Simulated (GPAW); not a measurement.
**PmS in GPAW: convergence with bands over the usual count**

Input of the first run (bands over the usual count 0.72); the others differ in this setting and in those tied to it:

run.py

```python
from ase.dft.bandgap import bandgap
from ase.io import read, write
from ase.units import GPa
from gpaw import GPAW, PW

atoms = read('POSCAR')
atoms.set_initial_magnetic_moments([4.0, 0.0])

calc = GPAW(mode=PW(800),
            xc='PBE',
            kpts={'size': (6, 6, 6), 'gamma': True},
            occupations={'name': 'fermi-dirac', 'width': 0.05},
            nbands=17,
            convergence={'density': 1e-05, 'energy': 1e-05},
            maxiter=100,
            txt='gpaw.txt')
atoms.calc = calc
energy = atoms.get_potential_energy()
forces = atoms.get_forces()
stress = atoms.get_stress()
calc.write('gs.gpw')
write('result.traj', atoms)
print(f'Energy: {energy:.6f} eV')
print('Forces (eV/A):')
print(forces.round(4))
print('Stress (GPa):', (stress / GPa).round(3))
print('Moments:', calc.get_magnetic_moments().round(3))
print('Fermi level:', round(calc.get_fermi_level(), 4), 'eV')
print(f'Gap: {bandgap(calc)[0]:.4f} eV, direct: {bandgap(calc, direct=True)[0]:.4f} eV')
```

POSCAR

```
PmS
1.0
    0.0000000000      2.8484763017      2.8484763017
    2.8484763017      0.0000000000      2.8484763017
    2.8484763017      2.8484763017      0.0000000000
Pm S
1 1
Direct
    0.0000000000      0.0000000000      0.0000000000
    0.5000000000      0.5000000000      0.5000000000
```

Potentials or basis: GPAW PAW data sets (gpaw-data 1.2.1), pw.

Command:

```sh
$ OMP_NUM_THREADS=1 python run.py
```

The cell comes from a database or a generator and needn't be the stable form of this composition.

Hardware: 1 thread of AMD EPYC 9R45 96-Core Processor (Zen 5) (shared host).

```csv
bands over the usual count,"energy less the tightest run, at zero smearing (meV/atom)",SCF cycles,CPU time (s),peak memory (GiB)
0.72,0.00,19,21,0.22
0.8,0.00,15,20,0.23
0.9,0.00,15,22,0.23
1,0.00,15,24,0.23
1.3,0.00,15,30,0.24
1.7,0.00,15,38,0.25
2.5,0.00,15,51,0.27
```

Against the tightest run, the energy stays within 1 meV/atom from 0.72 on. The tightest run that finished is the yardstick and may itself not be fully converged.

Caveat, for the tightest run too: one-centre terms of the f shell are cut off; the magnetic or orbital state may not be the lowest; spin-orbit coupling is left out, which moves the levels of the heavy elements; without U or exact exchange the f levels are misplaced, which can close gaps and shift moments and volumes. The state reached can hang on the start; a lower one may exist.
